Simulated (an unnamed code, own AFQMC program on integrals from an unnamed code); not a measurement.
# The osmium atom (quintet): quantum Monte Carlo beside coupled cluster, def2-TZVP, part 2 of 2

unnamed code, Gaussian basis, and an in-house AFQMC program on its integrals; all values are calculated; def2-TZVP, frozen cores.

### 9 CCSDT(Q) on UHF

The input, in.yaml:

```yaml
crystal:
  periodic: [false, false, false]
  atoms:
    - {symbol: Os, position_ang: [0.000000, 0.000000, 0.000000]}
basis:
  gaussian: {orbitals: def2-TZVP}
magnetization: {spin_polarized: true, initial_magnetization: 4}
correlation: {method: ccsdt_q, electrons: outside_noble_gas}
```

Run with:

```
dft run in.yaml --threads 1 --pin off --events-out ev --progress --plain --max-ram 24576MiB --backend cuda --devices 0, --max-vram 18GiB
```

The log of the run, shortened:

```text
Functional definition: HF
  name "HF"
  cite "Fock, Z. Phys. 61, 126 (1930) doi:10.1007/BF01340294"
  parent pbe
[...]
363 factors; integrals over basis functions are off by at most 2.0e-8 eV
[...]
mean field -2444.57981408 eV, -89.8366511718 hartree, gradient 5.2e-10 eV, S^2 6.031425; 23 other end points of the search recorded, 0 dependent functions left out
determinant -2444.57981408 eV, -89.8366511718 hartree, with singles and doubles -2448.57357730 eV, -89.9834192631 hartree
determinant -2444.57973536 eV, -89.8366482787 hartree, with singles and doubles -2448.57387866 eV, -89.9834303376 hartree
determinant -2444.57961079 eV, -89.8366437010 hartree, with singles and doubles -2448.57435667 eV, -89.9834479044 hartree
determinant -2443.95203588 eV, -89.8135807483 hartree, with singles and doubles -2447.90366368 eV, -89.9588003914 hartree
[...]
determinant -2441.36187795 eV, -89.7183942003 hartree, with singles and doubles -2444.56896219 eV, -89.8362523720 hartree
determinant -2444.57981408 eV, -89.8366511718 hartree, with singles and doubles -2448.57374574 eV, -89.9834254529 hartree
determinant -2444.57973536 eV, -89.8366482787 hartree, with singles and doubles -2448.57407648 eV, -89.9834376074 hartree
determinant -2444.57961079 eV, -89.8366437010 hartree, with singles and doubles -2448.57458791 eV, -89.9834564023 hartree
4 core orbitals not correlated: weight in the atoms' cores, before any rotation towards them, 1.000 or more for the frozen orbitals, at most 0.000 for the correlated occupied ones
reference -2444.57961007 eV, -89.8366436747 hartree; 6, 2 occupied and 30, 34 virtual orbitals, 363 factors
second order -3.74438647 eV of doubles, -0.00000000 eV of singles
cycle   1  -3.87979362 eV  change   -1.4e-1 eV  update   6.3e-2
[...]
cycle  17  -4.10695262 eV  change    7.5e-8 eV  update   5.4e-7
perturbative correction -0.00679794 eV, -0.0002498195 hartree
Total energy: -2448.69336063 eV, -89.9878212193 hartree
```

Wall time 26 s (1 × NVIDIA H100 80GB HBM3 with 1 thread of AMD EPYC 7R13 (Zen 3), shared host); peak host memory 1.6 GiB.

From the report: ⟨S²⟩ of the determinant 6.031 (pure quintet: 6.00); correlation -4.1138 eV; T1 0.017; largest double amplitude 0.08.

### 10 Phaseless AFQMC, CISD trial on UHF

It reads the integrals that the CCSD(T) run on this determinant wrote.

Run with:

```
afqmc ham --method phaseless --trial cisd --walkers 4000 --populations 20 --least-time 60 --time-step 0.005 --steps-per-block 50 --equilibration-blocks 28 --max-blocks 4000 --target-error 0.0001 --factor-cut 1e-05 --start spin_pure --seed 2304 --release-times 0.24,0.5,1,1.5 --release-step 0.02 --release-every 3 --taylor-order 6
```

The log of the run:

```text
orbitals 36  electrons 6 2  factors 236 of 236
reference energy -89.83664361 Eh
CCSD correlation -0.14681372 Eh in 12 cycles, weight of the determinant in the CISD state 0.9195
energy of the start -89.983052 Eh
 block  time / (1/Eh)  mean weight  energy / Eh
     1     0.250  0.9997  -89.982400
     2     0.500  1.0002  -89.983554
     3     0.750  1.0002  -89.984591
     4     1.000  1.0000  -89.985318
     5     1.250  1.0000  -89.985991
     6     1.500  1.0000  -89.986123
     7     1.750  1.0000  -89.986333
     8     2.000  1.0000  -89.986612
     9     2.250  0.9999  -89.986833
    10     2.500  0.9999  -89.986835
    11     2.750  1.0001  -89.986702
    12     3.000  0.9999  -89.986880
    13     3.250  1.0000  -89.986942
    14     3.500  1.0000  -89.987159
    15     3.750  1.0002  -89.987203
    16     4.000  1.0000  -89.987311
    17     4.250  1.0002  -89.987325
    18     4.500  0.9999  -89.987212
    19     4.750  1.0000  -89.987433
    20     5.000  1.0000  -89.987330
    21     5.250  0.9999  -89.987123
    22     5.500  0.9999  -89.987240
    23     5.750  0.9997  -89.987134
    24     6.000  1.0000  -89.987992
    25     6.250  0.9998  -89.987422
    26     6.500  1.0000  -89.987249
    27     6.750  1.0002  -89.987566
    28     7.000  1.0001  -89.987622
    29     7.250  1.0001  -89.987226
    30     7.500  1.0000  -89.987199
    31     7.750  0.9998  -89.987366
    32     8.000  1.0001  -89.987084
    33     8.250  1.0001  -89.987432
    34     8.500  1.0001  -89.987473
    35     8.750  1.0002  -89.987405
    36     9.000  0.9998  -89.987686
    37     9.250  1.0000  -89.987610
    38     9.500  1.0000  -89.987486
    39     9.750  0.9999  -89.987734
    40    10.000  1.0001  -89.987545
    41    10.250  1.0000  -89.987830
    42    10.500  0.9999  -89.987577
    43    10.750  1.0001  -89.987707
    44    11.000  1.0000  -89.987377
    45    11.250  0.9997  -89.987284
    46    11.500  1.0000  -89.987694
    47    11.750  1.0002  -89.987988
    48    12.000  1.0000  -89.987316
    49    12.250  0.9998  -89.987656
    50    12.500  1.0001  -89.987875
    51    12.750  1.0001  -89.987557
    52    13.000  1.0004  -89.987465
    53    13.250  1.0000  -89.987695
    54    13.500  0.9997  -89.987761
    55    13.750  1.0003  -89.987544
    56    14.000  0.9998  -89.987562
    57    14.250  0.9999  -89.987713
    58    14.500  0.9998  -89.987598
    59    14.750  1.0000  -89.987887
    60    15.000  0.9998  -89.987642
    61    15.250  0.9997  -89.987597
    62    15.500  0.9996  -89.987194
    63    15.750  0.9996  -89.987662
    64    16.000  1.0001  -89.987955
    65    16.250  0.9998  -89.987112
    66    16.500  1.0001  -89.987025
    67    16.750  0.9995  -89.987331
    68    17.000  1.0000  -89.987247
    69    17.250  1.0001  -89.986983
    70    17.500  0.9999  -89.987076
    71    17.750  1.0002  -89.986638
    72    18.000  0.9999  -89.987397
    73    18.250  0.9997  -89.987379
    74    18.500  1.0001  -89.987360
    75    18.750  0.9998  -89.987276
    76    19.000  0.9997  -89.987392
    77    19.250  1.0002  -89.987103
    78    19.500  1.0000  -89.986780
error from the spread of 20 populations
released: time / (1/Eh)  energy / Eh  error  mean overlap
  0.24  -89.987546  0.000093  1.0000
  0.50  -89.987608  0.000065  0.9986
  1.00  -89.987532  0.000083  0.9995
  1.50  -89.988029  0.000365  0.9968
energy -89.987450 +/- 0.000068 Eh
```

Hardware: 1 × NVIDIA H100 80GB HBM3 with 2 threads of AMD EPYC 7R13 (Zen 3), shared host.

Energy -2448.6832 ± 0.0019 eV. Caveats: constraint bias not in the error.

### 11 Phaseless AFQMC, single-determinant trial on UHF

It reads the integrals that the CCSD(T) run on this determinant wrote.

Run with:

```
afqmc ham --method phaseless --trial hf --walkers 4000 --populations 20 --least-time 40 --time-step 0.005 --steps-per-block 20 --equilibration-blocks 112 --max-blocks 4000 --target-error 0.00051 --factor-cut 1e-05 --start spin_pure --seed 931 --taylor-order 6
```

The log of the run:

```text
orbitals 36  electrons 6 2  factors 236 of 236
reference energy -89.83664361 Eh
CCSD correlation -0.14681372 Eh in 12 cycles, weight of the determinant in the CISD state 0.9195
energy of the start -89.836867 Eh
 block  time / (1/Eh)  mean weight  energy / Eh
     1     0.100  1.0009  -89.869390
     2     0.200  1.0011  -89.893835
     3     0.300  1.0009  -89.912909
     4     0.400  1.0010  -89.926456
     5     0.500  1.0009  -89.937690
     6     0.600  1.0007  -89.943811
     7     0.700  1.0006  -89.950957
     8     0.800  1.0005  -89.954055
     9     0.900  1.0005  -89.957899
    10     1.000  1.0003  -89.965427
    15     1.500  1.0000  -89.974497
    22     2.200  1.0002  -89.981311
    29     2.900  0.9998  -89.978840
    36     3.600  0.9999  -89.986779
    43     4.300  1.0001  -89.990188
    50     5.000  1.0000  -89.989276
    57     5.700  0.9998  -89.985225
    64     6.400  1.0000  -89.985811
    71     7.100  0.9999  -89.985750
    78     7.800  0.9999  -89.987263
    85     8.500  0.9999  -89.989343
    92     9.200  0.9999  -89.987158
    99     9.900  0.9999  -89.987871
   106    10.600  0.9998  -89.989819
   113    11.300  0.9999  -89.989001
   120    12.000  1.0002  -89.986481
   127    12.700  0.9999  -89.987585
   134    13.400  0.9997  -89.986676
   141    14.100  0.9996  -89.988444
   148    14.800  0.9996  -89.983499
   155    15.500  1.0000  -89.984142
   162    16.200  1.0002  -89.981097
   169    16.900  1.0004  -89.988254
   176    17.600  0.9999  -89.984613
   183    18.300  1.0002  -89.987956
   190    19.000  1.0001  -89.983536
   197    19.700  1.0003  -89.979961
   204    20.400  0.9995  -89.984820
   211    21.100  0.9999  -89.981857
   218    21.800  1.0002  -89.981100
   225    22.500  1.0001  -89.986968
   232    23.200  1.0000  -89.987216
   239    23.900  1.0000  -89.986641
   246    24.600  0.9999  -89.983712
   253    25.300  0.9999  -89.983189
   260    26.000  1.0002  -89.981863
   267    26.700  0.9995  -89.984237
   274    27.400  1.0000  -89.982883
   281    28.100  1.0000  -89.986757
   288    28.800  1.0002  -89.986486
   295    29.500  0.9998  -89.981498
   302    30.200  1.0000  -89.982873
   309    30.900  1.0001  -89.985504
error from the spread of 20 populations
energy -89.984682 +/- 0.000474 Eh
```

Hardware: 1 × NVIDIA H100 80GB HBM3 with 2 threads of AMD EPYC 7R13 (Zen 3), shared host.

Energy -2448.6079 ± 0.0129 eV. Caveats: constraint bias not in the error.

### 12 Free-projection AFQMC, CISD trial on UHF

It reads the integrals that the CCSD(T) run on this determinant wrote.

Run with:

```
afqmc ham --method free --trial cisd --walkers 4000 --time-step 0.03 --max-blocks 4000 --target-error 0.0002 --factor-cut 1e-05 --seed 4145 --times 0,0.3,0.6,1.2,1.8,2.4,3.6,4.8,6 --taylor-order 8
```

The log of the run:

```text
orbitals 36  electrons 6 2  factors 236 of 236
reference energy -89.83664361 Eh
CCSD correlation -0.14681372 Eh in 12 cycles, weight of the determinant in the CISD state 0.9195
repeat  energy at the last time / Eh  error
    10  -89.987820  0.000117
    20  -89.987837  0.000063
    30  -89.987891  0.000052
time / (1/Eh)  energy / Eh  error  mean overlap
  0.00  -89.983453  0.000015  1.0875
  0.30  -89.985793  0.000022  1.0867
  0.60  -89.986682  0.000024  1.0864
  1.20  -89.987330  0.000026  1.0870
  1.80  -89.987551  0.000025  1.0898
  2.40  -89.987662  0.000031  1.0902
  3.60  -89.987766  0.000034  1.0927
  4.80  -89.987792  0.000054  1.0930
  6.00  -89.987915  0.000055  1.0872
energy -89.987915 +/- 0.000055 Eh
```

Energy -2448.6959 ± 0.0015 eV. Caveats: remainder of the start not in the error.

### 13 AFQMC on the ladder

On the UHF determinant, counted from CCSDT(Q) (a yardstick, not exact):

```tsv
level	energy (eV)	from CCSDT(Q) (meV)	statistical error (meV)
HF	-2444.5796	+4113.8	
MP2	-2448.3240	+369.4	
CCSD	-2448.5746	+118.8	
CCSD(T)	-2448.6748	+18.5	
CCSDT(Q)	-2448.6934	0.0	
Phaseless AFQMC, CISD trial, step 0.005, 4000 walkers	-2448.6832	+10.1	1.9
Phaseless AFQMC, single-determinant trial, step 0.005, 4000 walkers	-2448.6079	+85.4	12.9
Free-projection AFQMC, CISD trial, step 0.03, 4000 walkers	-2448.6959	-2.5	1.5
```

The functionals' totals stand on their own zeros and serve differences with other points: PBE -2465.124 eV; r2SCAN -2465.319 eV; PBE0 -2463.918 eV; B3LYP -2465.206 eV; wB97M-V -2461.758 eV; B2PLYP -2458.291 eV.

### 14 Summary of results

What follows sums up all 2 parts.

| quantity | value |
| --- | --- |
| CCSD(T) on UHF from CCSDT(Q) | +18.5 meV |
| Phaseless AFQMC, CISD trial on UHF from CCSDT(Q) | +10.1 ± 1.9 meV |
| Phaseless AFQMC, single-determinant trial on UHF from CCSDT(Q) | +85.4 ± 12.9 meV |
| Free-projection AFQMC, CISD trial on UHF from CCSDT(Q) | -2.5 ± 1.5 meV |

**Reading.** On UHF the phaseless walk with the CISD trial lies +10.1 meV from CCSDT(Q), 5 times its error bar. A single-determinant trial moves the result by +75.3 meV. Free projection has no constraint; at the last time it gives -2.5 ± 1.5 meV, and from a start that isn't spin pure other spins can mix in. Error bars are statistical and leave out the constraint, the time step and what remains of the start. Os carries a core potential, and spin-orbit coupling is left out.
